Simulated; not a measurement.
**TiO2: interstitial N**

What does interstitial N do to the electrons of TiO2 (I4_1/amd host)? The defect is relaxed in a supercell and its densities are compared with the perfect crystal's.

Method: DFT PBE, scalar-relativistic, plane waves, PAW.

## (1) Starting point

Symmetry: I4_1/amd, No. 141, tetragonal system. Conventional cell: a = 3.784 Å, b = 3.784 Å, c = 9.515 Å, α = 90.00°, β = 90.00°, γ = 90.00°. Around Ti (site symmetry -4m2) lie 6 O at 1.93 to 1.98 Å. O (site symmetry 2mm) is surrounded by 3 Ti at 1.93 to 1.98 Å.

Coordinates:

```xyz
48
Lattice="5.6763 -1.8921 -4.7573 -1.8921 5.6763 -4.7573 7.5684 7.5684 0.0000" Properties=species:S:1:pos:R:3 pbc="T T T"
Ti    0.0000    0.0000    0.0000
Ti    1.8921    1.8921   -4.7573
Ti    5.6763    1.8921   -4.7573
Ti    1.8921    5.6763   -4.7573
Ti    5.6763    5.6763   -4.7573
Ti    3.7842    3.7842    0.0000
Ti    5.6763    9.4605   -4.7573
Ti    9.4605    5.6763   -4.7573
Ti    3.7842    5.6763   -7.1359
Ti    1.8921    3.7842   -2.3786
Ti    5.6763    3.7842   -2.3786
Ti    7.5684    5.6763   -7.1359
Ti    5.6763    7.5684   -2.3786
Ti    7.5684    9.4605   -7.1359
Ti    3.7842    1.8921   -7.1359
Ti    1.8921    0.0000   -2.3786
O     3.7842    3.7842   -7.5346
O     1.8921    1.8921   -2.7773
O     5.6763    1.8921   -2.7773
O     1.8921    5.6763   -2.7773
O     5.6763    5.6763   -2.7773
O     7.5684    7.5684   -7.5346
O     5.6763    9.4605   -2.7773
O     9.4605    5.6763   -2.7773
O     3.7842    5.6763   -5.1560
O     7.5684    1.8921   -5.1560
O     3.7842    9.4605   -5.1560
O     7.5684    5.6763   -5.1560
O    11.3526    5.6763   -5.1560
O     7.5684    9.4605   -5.1560
O     3.7842    1.8921   -5.1560
O     0.0000    5.6763   -5.1560
O     5.6763    0.0000   -4.3586
O     1.8921    3.7842   -4.3586
O     5.6763    3.7842   -4.3586
O     1.8921    7.5684   -4.3586
O     5.6763    7.5684   -4.3586
O     9.4605    3.7842   -4.3586
O     5.6763   11.3526   -4.3586
O     9.4605    7.5684   -4.3586
O     3.7842    3.7842   -1.9800
O     5.6763    5.6763   -6.7373
O     9.4605    5.6763   -6.7373
O     5.6763    9.4605   -6.7373
O     9.4605    9.4605   -6.7373
O     7.5684    7.5684   -1.9800
O     1.8921    5.6763   -6.7373
O     5.6763    1.8921   -6.7373
```

The runs take a perfect supercell of 48 atoms; the defect goes to fractional position (0.000, 0.000, 0.250).

## (2) The perfect supercell

File input.yaml:

```yaml
crystal:
  lattice:
    - [5.6763, -1.8921, -4.7573]
    - [-1.8921, 5.6763, -4.7573]
    - [7.5684, 7.5684, 0.0]
  atoms:
    - { symbol: Ti, position: [0.0, 0.0, 0.0] }
    - { symbol: Ti, position: [0.5, 0.5, 0.0] }
    - { symbol: Ti, position: [0.75, 0.25, 0.25] }
    - { symbol: Ti, position: [0.25, 0.75, 0.25] }
    - { symbol: Ti, position: [0.5, 0.5, 0.5] }
    - { symbol: Ti, position: [0.0, 0.0, 0.5] }
    - { symbol: Ti, position: [0.25, 0.75, 0.75] }
    - { symbol: Ti, position: [0.75, 0.25, 0.75] }
    - { symbol: Ti, position: [0.625, 0.875, 0.25] }
    - { symbol: Ti, position: [0.125, 0.375, 0.25] }
    - { symbol: Ti, position: [0.375, 0.125, 0.5] }
    - { symbol: Ti, position: [0.875, 0.625, 0.5] }
    - { symbol: Ti, position: [0.125, 0.375, 0.75] }
    - { symbol: Ti, position: [0.625, 0.875, 0.75] }
    - { symbol: Ti, position: [0.875, 0.625, 0.0] }
    - { symbol: Ti, position: [0.375, 0.125, 0.0] }
    - { symbol: O, position: [0.7919, 0.7919, 0.10405] }
    - { symbol: O, position: [0.2919, 0.2919, 0.10405] }
    - { symbol: O, position: [0.5419, 0.0419, 0.35405] }
    - { symbol: O, position: [0.0419, 0.5419, 0.35405] }
    - { symbol: O, position: [0.2919, 0.2919, 0.60405] }
    - { symbol: O, position: [0.7919, 0.7919, 0.60405] }
    - { symbol: O, position: [0.0419, 0.5419, 0.85405] }
    - { symbol: O, position: [0.5419, 0.0419, 0.85405] }
    - { symbol: O, position: [0.4169, 0.6669, 0.35405] }
    - { symbol: O, position: [0.9169, 0.1669, 0.35405] }
    - { symbol: O, position: [0.1669, 0.9169, 0.60405] }
    - { symbol: O, position: [0.6669, 0.4169, 0.60405] }
    - { symbol: O, position: [0.9169, 0.1669, 0.85405] }
    - { symbol: O, position: [0.4169, 0.6669, 0.85405] }
    - { symbol: O, position: [0.6669, 0.4169, 0.10405] }
    - { symbol: O, position: [0.1669, 0.9169, 0.10405] }
    - { symbol: O, position: [0.8331, 0.0831, 0.14595] }
    - { symbol: O, position: [0.3331, 0.5831, 0.14595] }
    - { symbol: O, position: [0.5831, 0.3331, 0.39595] }
    - { symbol: O, position: [0.0831, 0.8331, 0.39595] }
    - { symbol: O, position: [0.3331, 0.5831, 0.64595] }
    - { symbol: O, position: [0.8331, 0.0831, 0.64595] }
    - { symbol: O, position: [0.0831, 0.8331, 0.89595] }
    - { symbol: O, position: [0.5831, 0.3331, 0.89595] }
    - { symbol: O, position: [0.2081, 0.2081, 0.39595] }
    - { symbol: O, position: [0.7081, 0.7081, 0.39595] }
    - { symbol: O, position: [0.9581, 0.4581, 0.64595] }
    - { symbol: O, position: [0.4581, 0.9581, 0.64595] }
    - { symbol: O, position: [0.7081, 0.7081, 0.89595] }
    - { symbol: O, position: [0.2081, 0.2081, 0.89595] }
    - { symbol: O, position: [0.4581, 0.9581, 0.14595] }
    - { symbol: O, position: [0.9581, 0.4581, 0.14595] }
basis:
  ecutwfc: 420
  fft_grid_basis: typed
kpoints:
  mp_grid: { grid: [2, 2, 1] }
hamiltonian:
  xc: pbe
  pseudopotentials: { kind: paw }
scf:
  occupations: { method: gaussian, width: 0.05 }
output:
  forces: true
  stress: false
  eigenvalues: true
  bader: false
  write_density: true
  volumetric_format: npy
```

Run with:

```sh
$ dft run input.yaml --threads 4 --pin off --max-ram 10240MiB --backend cpu --events-out ev --progress --plain --runs-dir out
```

Output (excerpt; [...] marks lines left out):

```text
Warning: RAYON_NUM_THREADS=4 ignored (pool sized by the plan → 4); use --threads N
[...]
Pseudopotentials: kind: paw
Pseudopotential: Ti, paw, valence charge 12, recommended cutoff 420 eV (normal), Ti.paw
Pseudopotential: O, paw, valence charge 6, recommended cutoff 420 eV (normal), O.paw
Functional definition: PBE
[...]
Crystal: 48 atoms, lattice volume = 545.003 Å³
Basis set: ecut = 420 eV, 10631 PW (Γ), exchange–correlation on 108×108×144 points (8 copies of the dense FFT grid, shifted against one another)
Bands: 240, of which v1, the nominal top of the filled ones, is band 192 counted from 1 (191 counted from 0)
Symmetry: 32 space group operations
[...]
SCF iter   7: F=-58219.682374 eV  HF=-58219.682374 eV  |F-HF|=3.09e-8  |Δ(HF+E_count)|=   9.02e-7  Δρ=2.09e-6  dr2=2.04e-8  ethr=2.60e-11  ⟨swp⟩=8.3  Hψ=2583  notcnv=0
[...]
SCF converged after 7 iterations
Free energy (F): -58219.682374 eV
[...]
E sigma→0 (E₀):  -58219.682374 eV
Fermi energy:    8.374010 eV
[...]
--- Forces (eV/Å), atoms counted from 1 ---
  atom   1  Ti    -0.00000011     0.00000011    -0.00000000
  atom   2  Ti    -0.00000011     0.00000011    -0.00000000
  atom   3  Ti    -0.00000011     0.00000011    -0.00000000
  atom   4  Ti    -0.00000011     0.00000011    -0.00000000
  atom   5  Ti    -0.00000011     0.00000011    -0.00000000
  atom   6  Ti    -0.00000011     0.00000011     0.00000000
  atom   7  Ti    -0.00000011     0.00000011    -0.00000000
  atom   8  Ti    -0.00000011     0.00000011    -0.00000000
[...]
--- Band table (eV) ---
[...]
```

Run time: 2.8 s. Hardware: 4 threads of Intel Xeon 6975P-C (Granite Rapids), shared host; peak memory 2.1 GiB.

## (3) Relaxing the defect cell

Atoms within 3.2 Å of the site are nudged at random by about 0.03 Å, and the nearest get small starting moments, so that symmetry and spin can break.

File input.yaml:

```yaml
crystal:
  lattice:
    - [5.6763, -1.8921, -4.7573]
    - [-1.8921, 5.6763, -4.7573]
    - [7.5684, 7.5684, 0.0]
  atoms:
    - { symbol: Ti, position: [-0.0051856336, 0.0001290907, 0.0013080392] }
    - { symbol: Ti, position: [0.5, 0.5, 0.0] }
    - { symbol: Ti, position: [0.7453016172, 0.2458153889, 0.2538978164] }
    - { symbol: Ti, position: [0.2533856864, 0.7494417296, 0.2500220227] }
    - { symbol: Ti, position: [0.5, 0.5, 0.5] }
    - { symbol: Ti, position: [-0.0014706381, -0.0013951911, 0.5059354804] }
    - { symbol: Ti, position: [0.25, 0.75, 0.75] }
    - { symbol: Ti, position: [0.75, 0.25, 0.75] }
    - { symbol: Ti, position: [0.628209553, 0.8726775042, 0.2471401429] }
    - { symbol: Ti, position: [0.1208965262, 0.3789971248, 0.2500466298] }
    - { symbol: Ti, position: [0.375, 0.125, 0.5] }
    - { symbol: Ti, position: [0.8733719076, 0.626099572, 0.5007395159] }
    - { symbol: Ti, position: [0.125, 0.375, 0.75] }
    - { symbol: Ti, position: [0.625, 0.875, 0.75] }
    - { symbol: Ti, position: [0.875, 0.625, 0.0] }
    - { symbol: Ti, position: [0.3712936387, 0.1266689777, 0.0049828123] }
    - { symbol: O, position: [0.7919, 0.7919, 0.10405] }
    - { symbol: O, position: [0.2906456325, 0.2957418634, 0.1045502774] }
    - { symbol: O, position: [0.5419, 0.0419, 0.35405] }
    - { symbol: O, position: [0.0419, 0.5419, 0.35405] }
    - { symbol: O, position: [0.2919, 0.2919, 0.60405] }
    - { symbol: O, position: [0.7919, 0.7919, 0.60405] }
    - { symbol: O, position: [0.0419, 0.5419, 0.85405] }
    - { symbol: O, position: [0.5419, 0.0419, 0.85405] }
    - { symbol: O, position: [0.4169, 0.6669, 0.35405] }
    - { symbol: O, position: [0.9177948011, 0.1639621021, 0.3559291984], spin: 0.5 }
    - { symbol: O, position: [0.1669, 0.9169, 0.60405] }
    - { symbol: O, position: [0.6669, 0.4169, 0.60405] }
    - { symbol: O, position: [0.9169, 0.1669, 0.85405] }
    - { symbol: O, position: [0.4169, 0.6669, 0.85405] }
    - { symbol: O, position: [0.6669, 0.4169, 0.10405] }
    - { symbol: O, position: [0.1729426172, 0.9174085451, 0.0989534327], spin: 0.5 }
    - { symbol: O, position: [0.8362238799, 0.081055984, 0.1441477726], spin: 0.5 }
    - { symbol: O, position: [0.3331, 0.5831, 0.14595] }
    - { symbol: O, position: [0.5831, 0.3331, 0.39595] }
    - { symbol: O, position: [0.0841642872, 0.8320169763, 0.3967381049], spin: 0.5 }
    - { symbol: O, position: [0.3331, 0.5831, 0.64595] }
    - { symbol: O, position: [0.8331, 0.0831, 0.64595] }
    - { symbol: O, position: [0.0831, 0.8331, 0.89595] }
    - { symbol: O, position: [0.5831, 0.3331, 0.89595] }
    - { symbol: O, position: [0.2081, 0.2081, 0.39595] }
    - { symbol: O, position: [0.7137306115, 0.7132176879, 0.3953554524] }
    - { symbol: O, position: [0.9581, 0.4581, 0.64595] }
    - { symbol: O, position: [0.4581, 0.9581, 0.64595] }
    - { symbol: O, position: [0.7081, 0.7081, 0.89595] }
    - { symbol: O, position: [0.2081, 0.2081, 0.89595] }
    - { symbol: O, position: [0.4581, 0.9581, 0.14595] }
    - { symbol: O, position: [0.9581, 0.4581, 0.14595] }
    - { symbol: "N", position: [0.0005771741, 0.0018128328, 0.2464927223], spin: 0.5 }
magnetization:
  spin_polarized: true
basis:
  ecutwfc: 420
  fft_grid_basis: typed
kpoints:
  mp_grid: { grid: [2, 2, 1] }
hamiltonian:
  xc: pbe
  pseudopotentials: { kind: paw }
scf:
  occupations: { method: gaussian, width: 0.05 }
output:
  forces: true
  stress: false
  eigenvalues: false
  bader: false
  write_density: false
  volumetric_format: npy
  populations: true
relax:
  adjacent_minimum: "off"
  max_steps: 30
  f_tol: 0.05
```

Run with:

```sh
$ dft run input.yaml --threads 4 --pin off --max-ram 10240MiB --backend cpu --events-out ev --progress --plain --runs-dir out
```

Output:

```text
settings of this run that can trade accuracy for cost: output.eigenvalues: false. Do not mix this run's numbers with those of runs without the same settings; the input reference describes each key
Warning: RAYON_NUM_THREADS=4 ignored (pool sized by the plan → 4); use --threads N
Engine: dft, x86_64-unknown-linux-gnu
Pseudopotentials: kind: paw
Pseudopotential: Ti, paw, valence charge 12, recommended cutoff 420 eV (normal), Ti.paw
Pseudopotential: O, paw, valence charge 6, recommended cutoff 420 eV (normal), O.paw
Pseudopotential: N, paw, valence charge 5, recommended cutoff 420 eV (normal), N.paw
Functional definition: PBE
  parameter kappa = 0.804
  parameter beta = 0.06672455060314922
  exchange = pbe_x(kappa = kappa, mu = beta*pi^2/3)
  correlation = pbe_c(beta = beta)
Crystal: 49 atoms, lattice volume = 545.003 Å³
Basis set: ecut = 420 eV, 10631 PW (Γ), exchange–correlation on 108×108×144 points (8 copies of the dense FFT grid, shifted against one another)
Bands: 245, of which v1, the nominal top of the filled ones, is band 195 counted from 1 (194 counted from 0)
Symmetry: 1 space group operations
Space group: P1 (ITA 1), of the structure as read, at distance tolerance 8.2e-5 Å
Magnetic group: BNS 1.1 (UNI 1), of the structure as read, at distance tolerance 8.2e-5 Å
k-points: 4
Non-local potential: Ti, projectors of the file, l = 0: 3, l = 1: 2, l = 2: 3, l = 3: 1
Non-local potential: O, projectors of the file, l = 0: 2, l = 1: 2, l = 2: 1
Non-local potential: N, projectors of the file, l = 0: 2, l = 1: 2, l = 2: 1
PAW form: soft (Blöchl's): semilocal exchange-correlation on the pseudo side does not see the compensation charge
PAW one-centre angular grid: Ti, 590 points (default); XC on 64 Gauss nodes
PAW one-centre angular grid: O, 110 points (default); XC on 64 Gauss nodes
PAW one-centre angular grid: N, 110 points (default); XC on 64 Gauss nodes
Initial density: superposition of atomic densities (chi_scale 0.1, normalization cell, long waves kept (reshape's long-wave potential 0.03 eV rms))
Starting moments: Σ|m| = 2.5 μB on 5 of 49 sites
Initial wavefunctions: pseudopotential atomic-orbital guess
Functional: x = pbe(κ = 0.804, μ = 0.2195149727645171), c = pbe(β = 0.06672455060314922)
SCF iter   1: F=—  HF=-58594.097226 eV  |F-HF|=—  |Δ(HF+E_count)|=         —  Δρ=3.82e-2 (↑3.82e-2 ↓3.51e-2)  dr2=3.68e1  dr2_m=6.77e-1  M=1.176 μB ∫|m|=1.601 μB  β_m=0.30  ethr=3.10e-3  ⟨swp⟩=4.8  Hψ=7356  notcnv=0
Mixer restart at iter 1: flushing history
preconditioner: auto → Kerker (q_TF=auto, 2.579 Å⁻¹)  [metal: Δε(μ)=0.017 eV  Ē_g=9.791 eV  σ=0.050 eV  W_gap=0.19  n_scr=154 (ndim 8)  ℏωp=25.7 eV  f_vac=0.000  D(μ)=14.76/eV (n_scr^D=102)]
spin=Collinear: Kerker preconditioning applied to the charge; magnetization (m = ρ↑ − ρ↓) channel mixes plain (no charge-response kernel on spin).
SCF iter   2: F=—  HF=-58592.023955 eV  |F-HF|=—  |Δ(HF+E_count)|=    2.07e0  Δρ=2.51e-2 (↑2.51e-2 ↓2.39e-2)  dr2=1.74e1  dr2_m=3.86e-1  M=1.153 μB ∫|m|=1.433 μB  β_m=0.53  ethr=3.10e-3  ⟨swp⟩=3.0  Hψ=3360  notcnv=0  defer=283
SCF iter   3: F=—  HF=-58593.513504 eV  |F-HF|=—  |Δ(HF+E_count)|=    1.49e0  Δρ=1.95e-2 (↑1.16e-2 ↓1.95e-2)  dr2=4.20e0  dr2_m=2.79e-1  M=0.293 μB ∫|m|=0.545 μB  β_m=0.58  ethr=3.10e-3  ⟨swp⟩=2.5  Hψ=3021  notcnv=0  defer=284
SCF iter   4: F=—  HF=-58595.017160 eV  |F-HF|=—  |Δ(HF+E_count)|=    1.50e0  Δρ=1.24e-2 (↑6.43e-3 ↓1.24e-2)  dr2=1.31e0  dr2_m=1.73e-1  M=0.087 μB ∫|m|=0.285 μB  β_m=0.77  ethr=1.08e-3  ⟨swp⟩=2.0  Hψ=3376  notcnv=0  defer=328
SCF iter   5: F=—  HF=-58595.281237 eV  |F-HF|=—  |Δ(HF+E_count)|=   2.64e-1  Δρ=4.25e-3 (↑4.25e-3 ↓3.93e-3)  dr2=5.66e-1  dr2_m=4.45e-3  M=0.002 μB ∫|m|=0.145 μB  β_m=0.76  ethr=3.37e-4  ⟨swp⟩=2.9  Hψ=2964  notcnv=0  defer=328
SCF iter   6: F=—  HF=-58595.286819 eV  |F-HF|=—  |Δ(HF+E_count)|=   5.58e-3  Δρ=3.49e-3 (↑3.21e-3 ↓3.49e-3)  dr2=3.12e-1  dr2_m=2.69e-3  M=0.009 μB ∫|m|=0.143 μB  β_m=0.69  ethr=1.45e-4  ⟨swp⟩=3.0  Hψ=3874  notcnv=0  defer=341
[... 132 lines left out ...]
    - { symbol: O, position: [0.04399530758352241, 0.5397972586927219, 0.35752550708922315] }
    - { symbol: O, position: [0.2945267127821304, 0.2858779433587313, 0.6076232720928015] }
    - { symbol: O, position: [0.7940801867745655, 0.7905749518444274, 0.605296140097876] }
    - { symbol: O, position: [0.039309643352965495, 0.5391400553380845, 0.8566019740698918] }
    - { symbol: O, position: [0.5446091897777874, 0.04170139175425741, 0.8549328790506872] }
    - { symbol: O, position: [0.41737666418047487, 0.6613748062445575, 0.3580006258212794] }
    - { symbol: O, position: [0.9137729205005176, 0.17959340416954506, 0.36999041949647204] }
    - { symbol: O, position: [0.16954472338007115, 0.9115917214720419, 0.6064320681728046] }
    - { symbol: O, position: [0.6681549543235299, 0.4125068267839212, 0.6101209688845248] }
    - { symbol: O, position: [0.9365195599289391, 0.15662949264440468, 0.8380928743450327] }
    - { symbol: O, position: [0.4195169600661366, 0.6608571364387519, 0.8573554187906616] }
    - { symbol: O, position: [0.6568817954011937, 0.4371635862236557, 0.11802697366149856] }
    - { symbol: O, position: [0.18878147074708013, 0.9033902317635003, 0.09206898139329595] }
    - { symbol: O, position: [0.802305829438521, 0.14630885012876216, 0.09235987113168745] }
    - { symbol: O, position: [0.33427449098775674, 0.5799664973368786, 0.14905199958741272] }
    - { symbol: O, position: [0.5865991334897372, 0.32725493799698546, 0.40317791786808355] }
    - { symbol: O, position: [0.08115100091422228, 0.839568693399434, 0.3909555861810283] }
    - { symbol: O, position: [0.3371059670530415, 0.5796932357025137, 0.6488915758216138] }
    - { symbol: O, position: [0.835041775583449, 0.0792057276754724, 0.6490931664794867] }
    - { symbol: O, position: [0.08918320346589176, 0.8273376797914926, 0.8999926494006179] }
    - { symbol: O, position: [0.5968159608218822, 0.3260482914759358, 0.9047241759402207] }
    - { symbol: O, position: [0.2177092876956778, 0.2049935117626315, 0.39604475516487214] }
    - { symbol: O, position: [0.7093326719004174, 0.6999325604851063, 0.4006665466403211] }
    - { symbol: O, position: [0.9616567884047904, 0.4616583306233318, 0.6476036883147889] }
    - { symbol: O, position: [0.4605714545970066, 0.9528312941859907, 0.6488055813401982] }
    - { symbol: O, position: [0.7135930012896262, 0.7076004732204372, 0.8953363482500416] }
    - { symbol: O, position: [0.2073969554707111, 0.2118269863908517, 0.9025326423736819] }
    - { symbol: O, position: [0.4564058240850098, 0.9574441547083494, 0.15180222643903324] }
    - { symbol: O, position: [0.9643704393307155, 0.4530422582310854, 0.14508838626126475] }
    - { symbol: N, position: [-0.10826947802609996, 0.057291187018559654, 0.18025686457438822] }
--- Löwdin populations: 49 sites ---
  site symbol       q [e]    m [muB]
     0     Ti     10.7236    -0.0171
     1     Ti     10.6482     0.0002
     2     Ti     10.7209    -0.0170
     3     Ti     10.6562     0.0022
     4     Ti     10.6515     0.0011
     5     Ti     10.6501    -0.0011
     6     Ti     10.6455    -0.0002
     7     Ti     10.6508    -0.0012
     8     Ti     10.6914     0.0710
     9     Ti     10.6500    -0.0002
    10     Ti     10.6439     0.0014
    11     Ti     10.6429     0.0007
    12     Ti     10.6540    -0.0005
    13     Ti     10.6431     0.0005
    14     Ti     10.6492     0.0011
    15     Ti     10.6467    -0.0003
    16      O      6.6487     0.0220
    17      O      6.6402     0.0011
    18      O      6.6476     0.0220
    19      O      6.6386     0.0015
    20      O      6.6371     0.0022
    21      O      6.6348     0.0000
    22      O      6.6416     0.0013
    23      O      6.6394     0.0002
    24      O      6.6179     0.0042
    25      O      6.6099     0.0130
    26      O      6.6450     0.0001
    27      O      6.6339     0.0009
    28      O      6.6156     0.0077
    29      O      6.6438     0.0001
    30      O      6.6214     0.0066
    31      O      6.6039     0.0103
    32      O      6.2647     0.2617
    33      O      6.6237     0.0008
    34      O      6.6152    -0.0004
    35      O      6.6525     0.0008
    36      O      6.6362     0.0002
    37      O      6.6227     0.0022
    38      O      6.6158    -0.0005
    39      O      6.6549     0.0000
    40      O      6.6366     0.0014
    41      O      6.6352     0.0166
    42      O      6.6371     0.0007
    43      O      6.6404     0.0008
    44      O      6.6351     0.0018
    45      O      6.6459     0.0046
    46      O      6.6294     0.0112
    47      O      6.6445     0.0037
    48      N      5.2169     0.5581
  spilling = 0.003357 (of n_electrons = 389.000000)
settings of this run that can trade accuracy for cost: output.eigenvalues: false. Do not mix this run's numbers with those of runs without the same settings; the input reference describes each key
```

Run time: 3.5 min. Hardware: 4 threads of Intel Xeon 6975P-C (Granite Rapids), shared host; peak memory 3 GiB.

```csv
step,energy from step 1 (eV),largest force component (eV/Å)
1,0.000,2.244
2,-0.511,1.182
3,-0.891,1.170
4,-1.265,0.936
5,-1.455,2.762
6,-1.720,0.517
7,-2.193,1.684
8,-2.824,1.501
9,-3.201,0.595
10,-3.418,0.916
11,-3.605,0.588
12,-3.683,0.340
13,-3.839,0.480
14,-3.855,1.235
15,-3.961,0.213
16,-3.970,0.049
17,-3.970,0.049
```

(Continued in part 2 of 3.)
